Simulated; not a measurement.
# ZnS: energy landscapes, part 3 of 3

Aim: for ZnS, break the symmetry and see whether a relaxation comes back.

DFT r2SCAN, scalar-relativistic, plane waves, PAW.

## (6) Breaking the symmetry

The COD entry's cell or inner coordinates are ideal or old and differ from later refinements, so a difference from it is no clean test against experiment.

Cell sheared at random, sigma 0.01, atoms nudged by 0.01 Å. Displacements in the unstrained cell, with the mean shift removed:

| atom | ux (Å) | uy (Å) | uz (Å) |
| --- | --- | --- | --- |
| Zn1 | 0.001 | -0.004 | -0.004 |
| Zn2 | -0.001 | 0.012 | -0.014 |
| Zn3 | -0.003 | -0.001 | 0.005 |
| Zn4 | 0.003 | 0.022 | -0.004 |
| Zn5 | -0.001 | -0.010 | -0.003 |
| Zn6 | -0.007 | 0.007 | 0.007 |
| S7 | 0.013 | 0.000 | 0.003 |
| S8 | -0.021 | -0.011 | -0.002 |
| S9 | 0.009 | -0.004 | 0.014 |
| S10 | 0.000 | 0.001 | -0.002 |
| S11 | 0.004 | -0.008 | -0.001 |
| S12 | 0.002 | -0.006 | 0.003 |

Strain (xx, yy, zz, yz, xz, xy; engineering shear): (-0.0019, -0.0046, 0.0065, 0.0103, 0.0166, -0.0126).

## (7) The disturbed cell, one point

Contents of input.yaml:

```yaml
crystal:
  lattice:
    - [3.8024404791, -0.0240730955, 0.0315643947]
    - [-1.9220681517, 3.2958922555, 0.0012515194]
    - [0.1548473465, 0.0964906189, 18.809544297]
  atoms:
    - { symbol: Zn, position: [-0.0002644552, -0.0011221197, -0.0002003393] }
    - { symbol: Zn, position: [0.0017584316, 0.0037822247, 0.4992568179] }
    - { symbol: Zn, position: [0.332485862, 0.6663733435, 0.167049572] }
    - { symbol: Zn, position: [0.670721646, 0.3401323563, 0.6666006667] }
    - { symbol: Zn, position: [0.6649165934, 0.3303569971, 0.3330892021] }
    - { symbol: Zn, position: [0.3325208785, 0.6688653268, 0.8336346642] }
    - { symbol: S, position: [0.003308157, -0.0001338913, 0.125267625] }
    - { symbol: S, position: [-0.007066472, -0.0032240724, 0.6249849534] }
    - { symbol: S, position: [0.3350236624, 0.6653556113, 0.2924086761] }
    - { symbol: S, position: [0.6669829551, 0.3337603893, 0.7915262906] }
    - { symbol: S, position: [0.6666274032, 0.330902283, 0.4580780012] }
    - { symbol: S, position: [0.332985338, 0.6649515514, 0.9583038701] }
basis:
  ecutwfc: 500
kpoints:
  mp_grid: { grid: [6, 6, 2] }
hamiltonian:
  xc: r2scan
scf:
  occupations: { method: gaussian, width: 0.05 }
output:
  forces: true
  stress: true
  eigenvalues: true
```

Run with:

```sh
$ dft run input.yaml --threads 2 --pin off --max-ram 5120MiB --backend cpu --events-out ev --progress --plain --runs-dir out
```

Output, cut to the lines that bear on the results:

```text
Warning: RAYON_NUM_THREADS=2 ignored (pool sized by the plan → 2); use --threads N
[...]
Pseudopotentials: kind: paw
Pseudopotential: Zn, paw, valence charge 12, recommended cutoff 500 eV (meta_gga), Zn.paw
Pseudopotential: S, paw, valence charge 6, recommended cutoff 500 eV (meta_gga), S.paw
Functional definition: r2SCAN
[...]
Crystal: 12 atoms, lattice volume = 234.837 Å³
[...]
  atom   5  Zn    -0.06426298     0.00699226     0.12469067
  atom   6  Zn     0.05052991    -0.08651320    -0.00809081
  atom   7  S      0.04695264     0.01625409    -0.06943177
  atom   8  S      0.11400142     0.27227571    -0.12054760
[...]
--- Stress (GPa, compression-positive) ---
        0.326449       0.552739      -0.596518
        0.552739       0.865758      -0.531536
       -0.596518      -0.531536      -1.013916
  P = ⅓ Tr σ = 0.0594 GPa (0.594 kbar)
--- Band table (eV; the first three rows and the last of 40) ---
[...]
```

Wall time 41 s (2 threads of Intel Xeon Platinum 8375C at 2.90GHz (Ice Lake), shared host); peak memory 1.2 GiB.

## (8) Relaxing from there

Changes to input.yaml since step 7:

```diff
@@ -30 +30,6 @@
   eigenvalues: true
+relax:
+  adjacent_minimum: "off"
+  f_tol: 0.01
+  max_steps: 80
+  cell: { stress_tol: 0.1 }
```

Run with:

```sh
$ dft run input.yaml --threads 2 --pin off --max-ram 5120MiB --backend cpu --events-out ev --progress --plain --runs-dir out
```

Output:

```text
Warning: RAYON_NUM_THREADS=2 ignored (pool sized by the plan → 2); use --threads N
[... 10 set-up lines as earlier in the session ...]
Crystal: 12 atoms, lattice volume = 234.837 Å³
Basis set: ecut = 500 eV, 5873 PW (Γ), exchange–correlation on 120×120×576 points (64 copies of the dense FFT grid, shifted against one another)
Bands: 66, of which v1, the nominal top of the filled ones, is band 54 counted from 1 (53 counted from 0)
[... 1 set-up line as earlier in the session ...]
Space group: P1 (ITA 1), of the structure as read, at distance tolerance 6.2e-5 Å
k-points: 40 of 72 (time reversal used)
[... 10 set-up lines as earlier in the session ...]
SCF iter   1: F=—  HF=-25400.663997 eV  |F-HF|=—  |Δ(HF+E_count)|=         —  Δρ=1.55e-2  dr2=2.81e-1  dr2_τ=4.01e-2  ethr=1.77e-3  ⟨swp⟩=11.1  Hψ=13511  notcnv=0  defer=7
preconditioner: auto → Resta (q_TF=auto, 2.397 Å⁻¹)  ε∞=5.8  [insulator: Δε(μ)=2.649 eV  Ē_g=11.452 eV  σ=0.050 eV  W_gap=1.00  n_scr=68 (ndim 8)  ℏωp=25.2 eV  f_vac=0.029  D(μ)=0.00/eV (n_scr^D=0)  ε∞_Penn≈5.8]
SCF iter   2: F=—  HF=-25400.662242 eV  |F-HF|=—  |Δ(HF+E_count)|=   1.75e-3  Δρ=2.37e-3  dr2=8.10e-3  dr2_τ=1.60e-3  ethr=2.60e-4  ⟨swp⟩=3.0  Hψ=5395  notcnv=0  defer=211
SCF iter   3: F=—  HF=-25400.652521 eV  |F-HF|=—  |Δ(HF+E_count)|=   9.72e-3  Δρ=3.27e-3  dr2=1.17e-2  dr2_τ=8.82e-5  ethr=7.50e-6  ⟨swp⟩=2.0  Hψ=4619  notcnv=0  defer=211
SCF iter   4: F=—  HF=-25400.651558 eV  |F-HF|=—  |Δ(HF+E_count)|=   9.63e-4  Δρ=6.84e-4  dr2=6.04e-4  dr2_τ=2.32e-5  ethr=7.50e-6  ⟨swp⟩=2.0  Hψ=4329  notcnv=0  defer=211
SCF iter   5: F=—  HF=-25400.651638 eV  |F-HF|=—  |Δ(HF+E_count)|=   7.94e-5  Δρ=1.59e-4  dr2=5.00e-5  dr2_τ=1.41e-6  ethr=5.59e-7  ⟨swp⟩=2.3  Hψ=4605  notcnv=0  defer=211
SCF iter   6: F=—  HF=-25400.651637 eV  |F-HF|=—  |Δ(HF+E_count)|=   5.50e-7  Δρ=5.38e-5  dr2=4.65e-6  dr2_τ=2.68e-8  ethr=4.63e-8  ⟨swp⟩=2.1  Hψ=4596  notcnv=0  defer=211
SCF iter   7: F=—  HF=-25400.651638 eV  |F-HF|=—  |Δ(HF+E_count)|=   1.01e-6  Δρ=3.45e-5  dr2=1.65e-6  dr2_τ=1.59e-8  ethr=4.30e-9  ⟨swp⟩=2.0  Hψ=4349  notcnv=0  defer=211
SCF iter   8: F=—  HF=-25400.651637 eV  |F-HF|=—  |Δ(HF+E_count)|=   7.73e-7  Δρ=7.47e-6  dr2=1.13e-7  dr2_τ=2.03e-9  ethr=1.53e-9  ⟨swp⟩=2.0  Hψ=4338  notcnv=0  defer=211
SCF iter   9: F=-25400.651637 eV  HF=-25400.651637 eV  |F-HF|=1.78e-9  |Δ(HF+E_count)|=   4.49e-8  Δρ=1.20e-6  dr2=5.16e-9  dr2_τ=1.14e-10  ethr=9.26e-11  ⟨swp⟩=9.9  Hψ=11219  notcnv=0
SCF 1 converged in 9 iterations: F = -25400.651637 eV  dr2 = 5.16e-9
relax step   1: F+E_penalty+E_count = -25400.65163735 eV  Δ(F+E_penalty+E_count) = +0.000e0 eV  max|allowed force component| = 2.723e-1 eV/Å  Δτ_max = 0.0000 Å  P = +0.059 GPa  Ω = 234.837 Å³  (9 SCF iters, dr2 threshold 1.00e-7 eV, accepted)
Crystal: 12 atoms, lattice volume = 234.905 Å³
Basis set: ecut = 500 eV, 5893 PW (Γ), exchange–correlation on 120×120×576 points (64 copies of the dense FFT grid, shifted against one another)
[... 2 set-up lines as earlier in the session ...]
iter 1 solved again at ethr=2.41e-6 eV; its pass at ethr=3.10e-3 eV (dr2=2.60e-3 eV) is discarded
SCF iter   1: F=—  HF=-25400.666415 eV  |F-HF|=—  |Δ(HF+E_count)|=         —  Δρ=1.30e-3  dr2=2.37e-3  dr2_τ=6.90e-3  ethr=2.41e-6  ⟨swp⟩=2.4  Hψ=15135  notcnv=0
preconditioner: auto → Resta (q_TF=auto, 2.397 Å⁻¹)  ε∞=6.0  [insulator: Δε(μ)=2.716 eV  Ē_g=11.272 eV  σ=0.050 eV  W_gap=1.00  n_scr=68 (ndim 8)  ℏωp=25.2 eV  f_vac=0.028  D(μ)=0.00/eV (n_scr^D=0)  ε∞_Penn≈6.0]
SCF iter   2: F=—  HF=-25400.677594 eV  |F-HF|=—  |Δ(HF+E_count)|=   1.12e-2  Δρ=7.42e-4  dr2=8.87e-4  dr2_τ=1.27e-5  ethr=2.20e-6  ⟨swp⟩=2.1  Hψ=5271  notcnv=0
SCF iter   3: F=—  HF=-25400.677709 eV  |F-HF|=—  |Δ(HF+E_count)|=   1.15e-4  Δρ=1.72e-4  dr2=7.60e-5  dr2_τ=3.29e-6  ethr=8.21e-7  ⟨swp⟩=2.1  Hψ=4706  notcnv=0
SCF iter   4: F=—  HF=-25400.677755 eV  |F-HF|=—  |Δ(HF+E_count)|=   4.65e-5  Δρ=1.13e-4  dr2=1.81e-5  dr2_τ=2.99e-7  ethr=7.03e-8  ⟨swp⟩=2.0  Hψ=4800  notcnv=0
SCF iter   5: F=—  HF=-25400.677748 eV  |F-HF|=—  |Δ(HF+E_count)|=   6.99e-6  Δρ=4.20e-5  dr2=3.30e-6  dr2_τ=7.43e-8  ethr=1.68e-8  ⟨swp⟩=2.0  Hψ=4560  notcnv=0
SCF iter   6: F=-25400.677750 eV  HF=-25400.677750 eV  |F-HF|=1.59e-7  |Δ(HF+E_count)|=   2.09e-6  Δρ=1.07e-5  dr2=2.83e-7  dr2_τ=8.35e-9  ethr=1.11e-9  ⟨swp⟩=7.2  Hψ=11746  notcnv=0
SCF 2 converged in 6 iterations: F = -25400.677750 eV  dr2 = 2.83e-7
relax step   2: F+E_penalty+E_count = -25400.67775038 eV  Δ(F+E_penalty+E_count) = -2.611e-2 eV  max|allowed force component| = 1.733e-1 eV/Å  Δτ_max = 0.0138 Å  P = +0.010 GPa  Ω = 234.905 Å³  energy of the carried Pulay correction = -1.561e-5 eV  (6 SCF iters, dr2 threshold 1.20e-6 eV, accepted)
Crystal: 12 atoms, lattice volume = 234.904 Å³
Basis set: ecut = 500 eV, 5895 PW (Γ), exchange–correlation on 120×120×576 points (64 copies of the dense FFT grid, shifted against one another)
iter 1 solved again at ethr=3.34e-6 eV; its pass at ethr=3.10e-3 eV (dr2=3.61e-3 eV) is discarded
SCF iter   1: F=—  HF=-25400.678187 eV  |F-HF|=—  |Δ(HF+E_count)|=         —  Δρ=1.52e-3  dr2=3.49e-3  dr2_τ=9.56e-3  ethr=3.34e-6  ⟨swp⟩=2.2  Hψ=12974  notcnv=0
preconditioner: auto → Resta (q_TF=auto, 2.397 Å⁻¹)  ε∞=6.0  [insulator: Δε(μ)=2.725 eV  Ē_g=11.273 eV  σ=0.050 eV  W_gap=1.00  n_scr=68 (ndim 8)  ℏωp=25.2 eV  f_vac=0.028  D(μ)=0.00/eV (n_scr^D=0)  ε∞_Penn≈6.0]
SCF iter   2: F=—  HF=-25400.685887 eV  |F-HF|=—  |Δ(HF+E_count)|=   7.70e-3  Δρ=7.05e-4  dr2=5.71e-4  dr2_τ=2.28e-5  ethr=3.23e-6  ⟨swp⟩=2.0  Hψ=5044  notcnv=0
SCF iter   3: F=—  HF=-25400.685916 eV  |F-HF|=—  |Δ(HF+E_count)|=   2.91e-5  Δρ=1.75e-4  dr2=5.47e-5  dr2_τ=1.19e-6  ethr=5.29e-7  ⟨swp⟩=2.1  Hψ=4168  notcnv=0
SCF iter   4: F=—  HF=-25400.685952 eV  |F-HF|=—  |Δ(HF+E_count)|=   3.56e-5  Δρ=7.42e-5  dr2=1.04e-5  dr2_τ=1.18e-7  ethr=5.06e-8  ⟨swp⟩=2.0  Hψ=4564  notcnv=0
SCF iter   5: F=—  HF=-25400.685950 eV  |F-HF|=—  |Δ(HF+E_count)|=   1.25e-6  Δρ=3.79e-5  dr2=3.08e-6  dr2_τ=4.18e-8  ethr=9.64e-9  ⟨swp⟩=2.0  Hψ=4560  notcnv=0
SCF iter   6: F=-25400.685950 eV  HF=-25400.685950 eV  |F-HF|=9.81e-8  |Δ(HF+E_count)|=   6.24e-7  Δρ=8.74e-6  dr2=2.70e-7  dr2_τ=3.19e-9  ethr=1.11e-9  ⟨swp⟩=7.9  Hψ=13237  notcnv=0
SCF 3 converged in 6 iterations: F = -25400.685950 eV  dr2 = 2.70e-7
relax step   3: F+E_penalty+E_count = -25400.68594985 eV  Δ(F+E_penalty+E_count) = -8.199e-3 eV  max|allowed force component| = 5.040e-3 eV/Å  Δτ_max = 0.0191 Å  P = -0.009 GPa  Ω = 234.904 Å³  energy of the carried Pulay correction = -1.530e-5 eV  (6 SCF iters, dr2 threshold 1.20e-6 eV, accepted)
[... 1 set-up line as earlier in the session ...]
iter 1 solved again at ethr=2.18e-7 eV; its pass at ethr=3.10e-3 eV (dr2=2.35e-4 eV) is discarded
SCF iter   1: F=—  HF=-25400.686102 eV  |F-HF|=—  |Δ(HF+E_count)|=         —  Δρ=6.23e-5  dr2=5.20e-7  dr2_τ=4.15e-7  ethr=2.18e-7  ⟨swp⟩=3.0  Hψ=19005  notcnv=0
preconditioner: auto → Resta (q_TF=auto, 2.397 Å⁻¹)  ε∞=6.0  [insulator: Δε(μ)=2.727 eV  Ē_g=11.273 eV  σ=0.050 eV  W_gap=1.00  n_scr=68 (ndim 8)  ℏωp=25.2 eV  f_vac=0.028  D(μ)=0.00/eV (n_scr^D=0)  ε∞_Penn≈6.0]
SCF iter   2: F=—  HF=-25400.686014 eV  |F-HF|=—  |Δ(HF+E_count)|=   8.86e-5  Δρ=3.17e-5  dr2=1.91e-7  dr2_τ=5.90e-7  ethr=4.82e-10  ⟨swp⟩=2.0  Hψ=4773  notcnv=0
SCF iter   3: F=—  HF=-25400.686021 eV  |F-HF|=—  |Δ(HF+E_count)|=   7.16e-6  Δρ=6.78e-6  dr2=6.65e-8  dr2_τ=1.16e-9  ethr=1.77e-10  ⟨swp⟩=2.0  Hψ=4800  notcnv=0
SCF iter   4: F=—  HF=-25400.686021 eV  |F-HF|=—  |Δ(HF+E_count)|=   9.01e-8  Δρ=3.35e-6  dr2=8.00e-9  dr2_τ=5.84e-9  ethr=6.15e-11  ⟨swp⟩=2.0  Hψ=4547  notcnv=0
SCF iter   5: F=—  HF=-25400.686021 eV  |F-HF|=—  |Δ(HF+E_count)|=   6.42e-8  Δρ=8.13e-7  dr2=7.93e-10  dr2_τ=1.62e-10  ethr=7.40e-12  ⟨swp⟩=2.0  Hψ=4791  notcnv=0
SCF iter   6: F=-25400.686021 eV  HF=-25400.686021 eV  |F-HF|=1.56e-10  |Δ(HF+E_count)|=   1.82e-9  Δρ=2.99e-7  dr2=1.24e-10  dr2_τ=2.17e-12  ethr=1.00e-12  ⟨swp⟩=6.0  Hψ=10415  notcnv=0
SCF 4 converged in 6 iterations: F = -25400.686021 eV  dr2 = 1.24e-10
relax step   4: F+E_penalty+E_count = -25400.68602098 eV  Δ(F+E_penalty+E_count) = -7.113e-5 eV  max|allowed force component| = 5.044e-3 eV/Å  Δτ_max = 0.0000 Å  P = -0.009 GPa  Ω = 234.904 Å³  stress off target by 2.14e-2 GPa  SCF on the basis re-selected at this cell (its energy is not comparable with the rows above)  (6 SCF iters)
basis re-selected at this cell: Δ(F+E_penalty+E_count) = -7.113e-5 eV, ΔP = +0.000 GPa vs the last step (what re-selecting the basis moved, of the pressure what is left beyond the Pulay correction that the steps carried, after the strain that the cell walked since its last selection, with what the two solves' SCF thresholds leave and, on support functions, any second-order correction that the steps lacked; it is no measure of the basis error at this ecutwfc). This SCF's stress stands 2.14e-2 GPa from its target on what of the cell is left free (relax.cell.stress_tol is 1.00e-1 GPa) and its largest allowed force component is 5.04e-3 eV/Å (relax.f_tol is 1.00e-2 eV/Å): within both
SCF converged after 6 iterations
Free energy (F): -25400.686021 eV
Harris-Foulkes:  -25400.686021 eV  (|F-HF|=1.56e-10)
Internal energy: -25400.686021 eV  (E = F + TS)
E sigma→0 (E₀):  -25400.686021 eV
Fermi energy:    6.980824 eV
--- Per-component energies (eV) ---
  E_band       = -7.172856
  E_kinetic    = 1425.416229
  E_local      = -12255.509293  (includes V_loc(G=0)·N_el)
  E_nonlocal   = 3879.699983
  E_hartree    = 5142.404776
  E_xc         = -1294.777670
  E_vxc        = -889.426053  (∫ρ·V_xc dr)
  E_paw        = -14759.540338  (= ΣΔE_a)
  E_vpaw       = -2496.164066  (= ΣTr[D̂ρ^β])
  E_aug_tail   = -0.000415  (compensation charges beyond the density's cutoff)
  E_vtau       = 44.000671  (kinetic-family band-sum trace: ∫τ·v_τ [+ j·A + Jᵃ·Aᵃ] dr)
  E_ewald      = -7536.624980
  E_core_change = -1.754313  (= ΣΔE_core)
  E_smearing   = -0.000000  (= −TS)
  E_closure    = 0.000000  (closes the sum)
  Σ components = -25400.686021   (vs F -25400.686021, Δ=0.00e0)
--- Forces (eV/Å), atoms counted from 1 ---
  atom   1  Zn     0.00037210    -0.00049747     0.00273425
  atom   2  Zn    -0.00126464    -0.00020544     0.00175199
  atom   3  Zn    -0.00179615     0.00019299     0.00263300
  atom   4  Zn     0.00036369    -0.00206530     0.00431139
  atom   5  Zn    -0.00152429     0.00080887    -0.00029327
  atom   6  Zn     0.00105728    -0.00078885     0.00140080
  atom   7  S      0.00046978     0.00027043    -0.00333578
  atom   8  S      0.00079954     0.00052720    -0.00220489
  atom   9  S      0.00073948     0.00073454     0.00125380
  atom  10  S      0.00062110     0.00099823    -0.00004146
  atom  11  S      0.00067581    -0.00056479    -0.00320627
  atom  12  S     -0.00051047     0.00059596    -0.00504810
  max |Σ_I F_I| component: 4.46e-5 eV/Å
--- Stress (GPa, compression-positive) ---
       -0.007370       0.004222      -0.006967
        0.004222      -0.002413      -0.004164
       -0.006967      -0.004164      -0.017656
  P = ⅓ Tr σ = -0.0091 GPa (-0.091 kbar)
--- Band table (eV; the first three rows and the last of 40) ---
  k-point 0: bands = ["-8.1243", "-7.9172", "-7.9094", "-7.4407", "-7.4313", "-7.1606", "-0.9153", "-0.9138", "-0.9098", "-0.9096", "-0.8996", "-0.8889", "-0.8888", "-0.8672", "-0.8670", "-0.8262", "-0.8259", "-0.8146", "-0.8145", "-0.7953", "-0.7950", "-0.7483", "-0.7390", "-0.3833", "-0.3833", "-0.3804", "-0.3804", "-0.3673", "-0.3673", "-0.3617", "-0.3615", "-0.3410", "-0.3408", "-0.3312", "-0.3312", "-0.1649", "0.1603", "1.6337", "1.6455", "3.9142", "3.9353", "4.7081", "4.7092", "4.9109", "4.9121", "4.9180", "4.9186", "5.3597", "5.3603", "5.3702", "5.3705", "5.5895", "5.6170", "5.6171", "8.3439", "9.3462", "9.4026", "9.4749", "9.5300", "9.6388", "12.4040", "12.4318", "12.4337", "12.4656", "12.5327", "12.6576"]
  k-point 1: bands = ["-8.0696", "-8.0690", "-7.6852", "-7.6851", "-7.2377", "-7.2371", "-0.9155", "-0.9151", "-0.9025", "-0.9023", "-0.9021", "-0.9019", "-0.8644", "-0.8642", "-0.8473", "-0.8473", "-0.8471", "-0.8471", "-0.8017", "-0.8014", "-0.8012", "-0.8010", "-0.4898", "-0.4896", "-0.3820", "-0.3820", "-0.3813", "-0.3812", "-0.3654", "-0.3654", "-0.3653", "-0.3652", "-0.3358", "-0.3357", "-0.3351", "-0.3350", "0.7213", "0.7217", "2.7393", "2.7394", "4.7621", "4.7626", "4.7632", "4.7638", "5.0301", "5.0307", "5.1322", "5.1323", "5.1330", "5.1331", "5.5469", "5.5472", "5.5475", "5.5478", "8.7949", "8.7954", "9.4015", "9.4023", "9.6857", "9.6859", "12.4266", "12.4273", "12.5187", "12.5194", "12.5210", "12.5220"]
  k-point 2: bands = ["-7.9355", "-7.7439", "-7.7363", "-7.3097", "-7.3001", "-7.0590", "-0.9341", "-0.9265", "-0.8987", "-0.8774", "-0.8725", "-0.8476", "-0.8411", "-0.8297", "-0.8261", "-0.8185", "-0.8133", "-0.7816", "-0.7753", "-0.7636", "-0.7388", "-0.7108", "-0.6940", "-0.4139", "-0.4065", "-0.3939", "-0.3849", "-0.3775", "-0.3719", "-0.3713", "-0.3488", "-0.3428", "-0.3334", "-0.3224", "-0.3203", "-0.1145", "0.4387", "1.7067", "1.7171", "3.3692", "3.4190", "3.5356", "3.9062", "3.9373", "4.2438", "4.2930", "4.5384", "4.5429", "4.6414", "4.7511", "5.0799", "5.0866", "5.3574", "5.3887", "9.4302", "10.1175", "10.2805", "10.3423", "10.4058", "10.6278", "11.5300", "11.5823", "12.0052", "12.4176", "12.5006", "12.8176"]
  k-point 39: bands = ["-7.1447", "-7.1440", "-7.0064", "-7.0062", "-6.8607", "-6.8600", "-0.9120", "-0.9115", "-0.8192", "-0.8190", "-0.7820", "-0.7814", "-0.7737", "-0.7732", "-0.6752", "-0.6752", "-0.5768", "-0.5760", "-0.5734", "-0.5729", "-0.5420", "-0.5417", "-0.4120", "-0.4117", "-0.3375", "-0.3371", "-0.3232", "-0.3229", "-0.2952", "-0.2946", "-0.2114", "-0.2111", "-0.1933", "-0.1929", "-0.1528", "-0.1527", "0.3924", "0.3928", "0.9218", "0.9220", "1.1388", "1.1395", "2.8846", "2.8852", "3.3885", "3.3891", "3.4295", "3.4297", "3.9572", "3.9573", "4.3654", "4.3663", "4.6016", "4.6022", "9.3805", "9.3815", "9.8794", "9.8801", "10.1694", "10.1701", "10.7718", "10.7728", "11.7390", "11.7398", "12.7288", "12.7306"]
--- Relaxed structure (3 steps of the walk, 3 accepted, 1 SCFs on fresh bases) ---
  F+E_penalty+E_count = -25400.68602098 eV   max|allowed force component| = 5.044e-3 eV/Å   (the final SCF, on the basis selected at the relaxed cell)
  cell:  # Å, volume = 234.9035 Å³
    - [3.8098681037321938, -0.0002898756797420064, 0.00036169154177704416]
    - [-1.9051865865412463, 3.299206452582069, -1.2095756864022138e-5]
    - [0.0017975843835154326, 0.0009609344260318037, 18.689133114053043]
  atoms:
    - { symbol: Zn, position: [-7.213226309895336e-5, -0.00015226006861869114, 2.99240755125253e-5] }
    - { symbol: Zn, position: [0.00023074498648849187, 0.0002702645523623849, 0.5000222809107223] }
    - { symbol: Zn, position: [0.3336638583262706, 0.666260905924283, 0.16679921266297482] }
    - { symbol: Zn, position: [0.6664738767487978, 0.3339594242243386, 0.6667794164954156] }
    - { symbol: Zn, position: [0.6668764080722833, 0.33286495277045697, 0.3332788817332139] }
    - { symbol: Zn, position: [0.3328079727810755, 0.6668071410332955, 0.8332717084860594] }
    - { symbol: S, position: [0.0003139503552092551, -0.00040507846472705785, 0.12512548635387385] }
    - { symbol: S, position: [-0.00019485453146139803, 0.0005824100681991375, 0.6251085918148199] }
    - { symbol: S, position: [0.33355366920878277, 0.6662026933530314, 0.29164147726451184] }
    - { symbol: S, position: [0.6661760395344491, 0.33349932939983795, 0.7916349258896845] }
    - { symbol: S, position: [0.6669099974096504, 0.3335576664170709, 0.4581496232847301] }
    - { symbol: S, position: [0.33326046937155285, 0.6665525507904709, 0.9581584710284804] }
```

It took 2.7 min on 2 threads of Intel Xeon Platinum 8375C at 2.90GHz (Ice Lake), shared host; peak memory 1.2 GiB.

Step by step:

```csv
step,energy from step 1 (eV/cell),largest force component (eV/Å),pressure (GPa),volume (Å³)
1,0.0000,0.2723,0.06,234.84
2,-0.0261,0.1733,0.01,234.90
3,-0.0343,0.0050,-0.01,234.90
4,-0.0344,0.0050,-0.01,234.90
```

Step 1 is the start. Step 4 repeats the geometry before it on a plane-wave basis chosen anew for that cell, so its energy need not be comparable with the rows above.

|  | before | after | change |
| --- | --- | --- | --- |
| a (Å) | 3.803 | 3.810 | +0.2 % |
| b (Å) | 3.815 | 3.810 | -0.1 % |
| c (Å) | 18.810 | 18.689 | -0.6 % |
| α (°) | 89.96 | 90.00 | 0.0 % |
| β (°) | 89.05 | 89.99 | +1.0 % |
| γ (°) | 120.61 | 120.01 | -0.5 % |
| volume (Å³/atom) | 19.57 | 19.58 | 0.0 % |
| shortest distance (Å) | 2.287 | 2.333 | +2.0 % |
| space group (0.01 Å) | P1 | P6_3mc | changed |

## (9) What came out

What follows sums up all 3 parts. Changes of volume or cell count from the first structure of part 1.

| quantity | value |
| --- | --- |
| cost of the disturbance (symmetry broken, then relaxed, step 3) | 629.7 meV/atom |
| end of the relaxation, from the reference (symmetry broken, then relaxed, step 3) | +0.0 meV/atom |
| final space group (symmetry broken, then relaxed, step 3) | P6_3mc (tolerance 0.05 Å; reference P6_3mc) |
| volume change (symmetry broken, then relaxed, step 3) | -0.04 % |
| cost of the disturbance (test of stability by relaxation, step 6) | 2.9 meV/atom |
| end of the relaxation, from the reference (test of stability by relaxation, step 6) | +0.0 meV/atom |
| final space group (test of stability by relaxation, step 6) | P6_3mc (tolerance 0.05 Å; reference P6_3mc) |
| volume change (test of stability by relaxation, step 6) | +0.01 % |

In words: Symmetry broken, then relaxed, step 3: the relaxation returns to the undisturbed structure, within 1.5 meV/atom: a sign of a true local minimum against this disturbance. Test of stability by relaxation, step 6: the relaxation returns to the undisturbed structure, within 1.5 meV/atom: a sign of a true local minimum against this disturbance.
